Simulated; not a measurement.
# GeNH2+ (singlet): one geometry, many settings, part 2 of 2

Gaussian basis; the settings change from run to run.

## 7. BCCD on RHF/cc-pVDZ

Input file in.yaml:

```yaml
crystal:
  periodic: [false, false, false]
  atoms:
    - {symbol: Ge, position_ang: [0.000000, 0.000000, 0.341103]}
    - {symbol: N, position_ang: [0.000000, 0.000000, -1.475302]}
    - {symbol: H, position_ang: [0.000000, 0.836103, -2.040604]}
    - {symbol: H, position_ang: [0.000000, -0.836103, -2.040604]}
basis:
  gaussian: {orbitals: cc-pVDZ}
total_charge: 1
magnetization: {spin_polarized: false}
correlation: {method: bccd, electrons: all}
```

Started as:

```console
$ dft run in.yaml --threads 1 --pin off --events-out ev --progress --plain --max-ram 2393MiB
```

Log:

```text
Functional definition: HF
  name "HF"
  cite "Fock, Z. Phys. 61, 126 (1930) doi:10.1007/BF01340294"
  parent pbe
  exchange = exact_x
  correlation = 0
551 factors; integrals over basis functions are off by at most 1.4e-3 eV
mean field evaluation 1: about -57970.8980 eV, gradient 6.1e1 eV
mean field evaluation 2: about -57970.8985 eV, gradient 6.1e1 eV
mean field evaluation 4: about -57979.2262 eV, gradient 4.0e0 eV
mean field evaluation 8: about -57979.2945 eV, gradient 1.2e-3 eV
mean field evaluation 16: about -57979.2921 eV, gradient 2.5e-1 eV
mean field -57979.29448115 eV, -2130.6997724049 hartree, gradient 2.4e-6 eV, S^2 0.000000; 0 other end points of the search recorded, 0 dependent functions left out
reference -57979.29448115 eV, -2130.6997724049 hartree; 20, 20 occupied and 31, 31 virtual orbitals, 551 factors
second order -7.10588435 eV of doubles, -0.00000000 eV of singles
cycle   1  -7.33044857 eV  change   -2.2e-1 eV  update   9.1e-2
cycle   2  -7.57065198 eV  change   -2.4e-1 eV  update   3.2e-2
cycle   3  -7.65768728 eV  change   -8.7e-2 eV  update   2.3e-2
cycle   4  -7.64975217 eV  change    7.9e-3 eV  update   7.8e-3
cycle   5  -7.64537470 eV  change    4.4e-3 eV  update   4.2e-3
cycle   6  -7.64565997 eV  change   -2.9e-4 eV  update   1.3e-3
cycle   7  -7.64494906 eV  change    7.1e-4 eV  update   3.5e-4
cycle   8  -7.64482223 eV  change    1.3e-4 eV  update   9.2e-5
cycle   9  -7.64483544 eV  change   -1.3e-5 eV  update   2.7e-5
Total energy: -57986.93931658 eV, -2130.9807149253 hartree
```

Wall time 1.2 s (1 thread of Arm Neoverse V2, shared host).

From the report: correlation -7.6448 eV; largest double amplitude 0.08.

## 8. CCSD(T) on RHF/def2-SVPD

in.yaml: that of step 7 with these lines changed.

```diff
@@ -8,5 +8,7 @@
 basis:
-  gaussian: {orbitals: cc-pVDZ}
+  gaussian: {orbitals: def2-SVPD, fitting: {mean_field: def2-universal-jkfit}}
 total_charge: 1
 magnetization: {spin_polarized: false}
-correlation: {method: bccd, electrons: all}
+correlation: {method: ccsd_t, electrons: outside_noble_gas}
+scf: {lower_state_search: off}
+output: {forces: true}
```

Launched as before.

Log:

```text
Functional definition: HF
  name "HF"
  cite "Fock, Z. Phys. 61, 126 (1930) doi:10.1007/BF01340294"
  parent pbe
  exchange = exact_x
  correlation = 0
these checks for a lower state are left out or cut short: starts, cluster_reference, orbital_swaps, neighbouring_geometries, increment
379 factors; integrals over basis functions are off by at most 1.8e-1 eV
mean field evaluation 1: about -57963.4785 eV, gradient 6.1e1 eV
mean field evaluation 2: about -57965.9056 eV, gradient 5.1e1 eV
mean field evaluation 4: about -57971.8974 eV, gradient 1.5e0 eV
mean field evaluation 8: about -57971.9041 eV, gradient 1.7e-6 eV
mean field -57971.90406915 eV, -2130.4281797733 hartree, gradient 1.7e-6 eV, S^2 0.000000; 0 other end points of the search recorded, 0 dependent functions left out
15 core orbitals not correlated: weight in the atoms' cores, before any rotation towards them, 0.998 or more for the frozen orbitals, at most 0.001 for the correlated occupied ones
reference -57971.90406915 eV, -2130.4281797733 hartree; 5, 5 occupied and 54, 54 virtual orbitals, 379 factors
second order -6.64986002 eV of doubles, -0.00000000 eV of singles
cycle   1  -6.89457786 eV  change   -2.4e-1 eV  update   8.5e-2
cycle   2  -7.13209614 eV  change   -2.4e-1 eV  update   3.0e-2
cycle   3  -7.21391743 eV  change   -8.2e-2 eV  update   1.9e-2
cycle   4  -7.20754687 eV  change    6.4e-3 eV  update   6.2e-3
cycle   5  -7.20874573 eV  change   -1.2e-3 eV  update   3.1e-3
cycle   6  -7.20892927 eV  change   -1.8e-4 eV  update   9.1e-4
cycle   7  -7.20868872 eV  change    2.4e-4 eV  update   2.3e-4
cycle   8  -7.20871943 eV  change   -3.1e-5 eV  update   7.0e-5
cycle   9  -7.20871788 eV  change    1.6e-6 eV  update   1.6e-5
cycle  10  -7.20871172 eV  change    6.2e-6 eV  update   4.9e-6
perturbative correction -0.26004867 eV, -0.0095566122 hartree
the calculation of the forces begins
Total energy: -57979.37282954 eV, -2130.7026516550 hartree
Atom 0 at     0.000000     0.000000     0.341103 Å, force    -0.000000    -0.000000    -0.746732 eV/Å
Atom 1 at     0.000000     0.000000    -1.475302 Å, force     0.000000     0.000000     1.536595 eV/Å
Atom 2 at     0.000000     0.836103    -2.040604 Å, force    -0.000000     0.605596    -0.394932 eV/Å
Atom 3 at     0.000000    -0.836103    -2.040604 Å, force    -0.000000    -0.605596    -0.394932 eV/Å
Dipole moment:    -0.000000     0.000000    -0.210555 e Å
Checks for a lower state left out: starts, cluster_reference, orbital_swaps, neighbouring_geometries, increment
```

It took 1.8 s on 1 thread of Arm Neoverse V2, shared host.

From the report: correlation -7.4688 eV; T1 0.022; largest double amplitude 0.08.

## 9. CCSD on RHF/cc-pVDZ

Input file in.yaml:

```yaml
crystal:
  periodic: [false, false, false]
  atoms:
    - {symbol: Ge, position_ang: [0.000000, 0.000000, 0.341103]}
    - {symbol: N, position_ang: [0.000000, 0.000000, -1.475302]}
    - {symbol: H, position_ang: [0.000000, 0.836103, -2.040604]}
    - {symbol: H, position_ang: [0.000000, -0.836103, -2.040604]}
basis:
  gaussian: {orbitals: cc-pVDZ}
total_charge: 1
magnetization: {spin_polarized: false}
correlation: {method: ccsd, electrons: all}
scf: {lower_state_search: full}
```

Same command.

Log:

```text
Functional definition: HF
  name "HF"
  cite "Fock, Z. Phys. 61, 126 (1930) doi:10.1007/BF01340294"
  parent pbe
  exchange = exact_x
  correlation = 0
551 factors; integrals over basis functions are off by at most 1.4e-3 eV
mean field evaluation 1: about -57970.8980 eV, gradient 6.1e1 eV
mean field evaluation 2: about -57970.8985 eV, gradient 6.1e1 eV
mean field evaluation 4: about -57979.2262 eV, gradient 4.0e0 eV
mean field evaluation 8: about -57979.2945 eV, gradient 1.2e-3 eV
mean field evaluation 16: about -57979.2921 eV, gradient 2.5e-1 eV
mean field -57979.29448115 eV, -2130.6997724049 hartree, gradient 2.4e-6 eV, S^2 0.000000; 0 other end points of the search recorded, 0 dependent functions left out
reference -57979.29448115 eV, -2130.6997724049 hartree; 20, 20 occupied and 31, 31 virtual orbitals, 551 factors
second order -7.10588435 eV of doubles, -0.00000000 eV of singles
cycle   1  -7.31875988 eV  change   -2.1e-1 eV  update   9.1e-2
cycle   2  -7.58260923 eV  change   -2.6e-1 eV  update   3.2e-2
cycle   3  -7.67398721 eV  change   -9.1e-2 eV  update   2.1e-2
cycle   4  -7.66662822 eV  change    7.4e-3 eV  update   7.2e-3
cycle   5  -7.66843783 eV  change   -1.8e-3 eV  update   3.5e-3
cycle   6  -7.66825678 eV  change    1.8e-4 eV  update   9.0e-4
cycle   7  -7.66810492 eV  change    1.5e-4 eV  update   2.0e-4
cycle   8  -7.66813314 eV  change   -2.8e-5 eV  update   6.2e-5
cycle   9  -7.66812914 eV  change    4.0e-6 eV  update   1.4e-5
Total energy: -57986.96261028 eV, -2130.9815709530 hartree
```

It took 0.93 s on 1 thread of Arm Neoverse V2, shared host.

From the report: correlation -7.6681 eV; T1 0.013; largest double amplitude 0.08.

## 10. CCSD(T) on RHF/def2-SVPD

in.yaml: that of step 9 with these lines changed.

```diff
@@ -8,6 +8,7 @@
 basis:
-  gaussian: {orbitals: cc-pVDZ}
+  gaussian: {orbitals: def2-SVPD}
 total_charge: 1
 magnetization: {spin_polarized: false}
-correlation: {method: ccsd, electrons: all}
-scf: {lower_state_search: full}
+correlation: {method: ccsd_t, electrons: outside_noble_gas}
+accuracy: high
+output: {forces: true}
```

The command is unchanged.

Log:

```text
Functional definition: HF
  name "HF"
  cite "Fock, Z. Phys. 61, 126 (1930) doi:10.1007/BF01340294"
  parent pbe
  exchange = exact_x
  correlation = 0
1401 factors; integrals over basis functions are off by at most 4.6e-9 eV
mean field evaluation 1: about -57963.4603 eV, gradient 6.1e1 eV
mean field evaluation 2: about -57963.4928 eV, gradient 6.1e1 eV
mean field evaluation 4: about -57971.8326 eV, gradient 4.2e0 eV
mean field evaluation 8: about -57971.9054 eV, gradient 3.9e-1 eV
mean field evaluation 16: about -57963.4597 eV, gradient 6.1e1 eV
mean field -57971.90643905 eV, -2130.4282668655 hartree, gradient 1.8e-8 eV, S^2 0.000000; 0 other end points of the search recorded, 0 dependent functions left out
15 core orbitals not correlated: weight in the atoms' cores, before any rotation towards them, 0.998 or more for the frozen orbitals, at most 0.001 for the correlated occupied ones
reference -57971.90643905 eV, -2130.4282668655 hartree; 5, 5 occupied and 54, 54 virtual orbitals, 1401 factors
second order -6.65140879 eV of doubles, -0.00000000 eV of singles
cycle   1  -6.89397449 eV  change   -2.4e-1 eV  update   8.5e-2
cycle   2  -7.13136413 eV  change   -2.4e-1 eV  update   3.0e-2
cycle   3  -7.21328153 eV  change   -8.2e-2 eV  update   1.9e-2
cycle   4  -7.20688895 eV  change    6.4e-3 eV  update   6.2e-3
cycle   5  -7.20808251 eV  change   -1.2e-3 eV  update   3.1e-3
cycle   6  -7.20827329 eV  change   -1.9e-4 eV  update   9.1e-4
cycle   7  -7.20802925 eV  change    2.4e-4 eV  update   2.3e-4
cycle   8  -7.20805999 eV  change   -3.1e-5 eV  update   7.0e-5
cycle   9  -7.20805883 eV  change    1.2e-6 eV  update   1.6e-5
cycle  10  -7.20805234 eV  change    6.5e-6 eV  update   5.0e-6
cycle  11  -7.20805477 eV  change   -2.4e-6 eV  update   1.7e-6
cycle  12  -7.20805524 eV  change   -4.6e-7 eV  update   5.2e-7
cycle  13  -7.20805573 eV  change   -5.0e-7 eV  update   2.2e-7
cycle  14  -7.20805585 eV  change   -1.2e-7 eV  update   6.2e-8
cycle  15  -7.20805583 eV  change    2.1e-8 eV  update   3.0e-8
cycle  16  -7.20805573 eV  change    9.9e-8 eV  update   1.2e-7
cycle  17  -7.20805572 eV  change    8.7e-9 eV  update   4.5e-8
cycle  18  -7.20805572 eV  change   1.9e-10 eV  update   1.1e-8
cycle  19  -7.20805573 eV  change   -3.3e-9 eV  update   2.9e-9
cycle  20  -7.20805573 eV  change  -6.5e-10 eV  update  9.3e-10
perturbative correction -0.25989097 eV, -0.0095508169 hartree
the calculation of the forces begins
Total energy: -57979.37438574 eV, -2130.7027088446 hartree
Atom 0 at     0.000000     0.000000     0.341103 Å, force     0.000000     0.000000    -0.747261 eV/Å
Atom 1 at     0.000000     0.000000    -1.475302 Å, force    -0.000000    -0.000000     1.537822 eV/Å
Atom 2 at     0.000000     0.836103    -2.040604 Å, force    -0.000000     0.606152    -0.395280 eV/Å
Atom 3 at     0.000000    -0.836103    -2.040604 Å, force     0.000000    -0.606152    -0.395280 eV/Å
Dipole moment:     0.000000    -0.000000    -0.210562 e Å
```

Wall time 8.5 s (1 thread of Arm Neoverse V2, shared host); peak memory 0.35 GiB.

From the report: correlation -7.4679 eV; T1 0.022; largest double amplitude 0.08.

## 11. The runs in one table

Where basis and cores are those of an earlier RCCSDT(Q)/cc-pVDZ run (-57986.5093 eV), and the state is the same kind, the miss against it is given.

```csv
level,correlated,functions,energy (eV),from RCCSDT(Q) (meV),time
MP2 on RHF/cc-pVDZ,outside noble gas,51,-57985.6541,855.2,0.45 s
CCSD on UHF/cc-pVDZ,outside noble gas,51,-57986.2391,270.2,3.6 s
CISD/6-31G*,outside noble gas,54,-57978.3214,,1.6 s
"CASSCF(2,5)/6-31G (lowest root of an average)",,42,-57970.7425,,2.8 s
BCCD on RHF/cc-pVDZ,all,51,-57986.9394,,3.7 s
BCCD on RHF/cc-pVDZ,all,51,-57986.9393,,1.2 s
CCSD(T) on RHF/def2-SVPD,outside noble gas,74,-57979.3728,,1.8 s
CCSD on RHF/cc-pVDZ,all,51,-57986.9626,,0.93 s
CCSD(T) on RHF/def2-SVPD,outside noble gas,74,-57979.3744,,8.5 s
```

## 12. Outcome

This closing draws on all 2 parts.

| quantity | value |
| --- | --- |
| runs | 9 |
| quickest | MP2 on RHF/cc-pVDZ, 0.45 s |
| slowest | CCSD(T) on RHF/def2-SVPD, 8.5 s |

**Reading.** Total energies in different bases, with other cores or another treatment of relativity can't be set against each other. CCSD(T) on RHF/def2-SVPD took 19 times as long as MP2 on RHF/cc-pVDZ; the jobs differ in more than the method. Among the correlated runs with a miss given, it spans +270 to +855 meV.
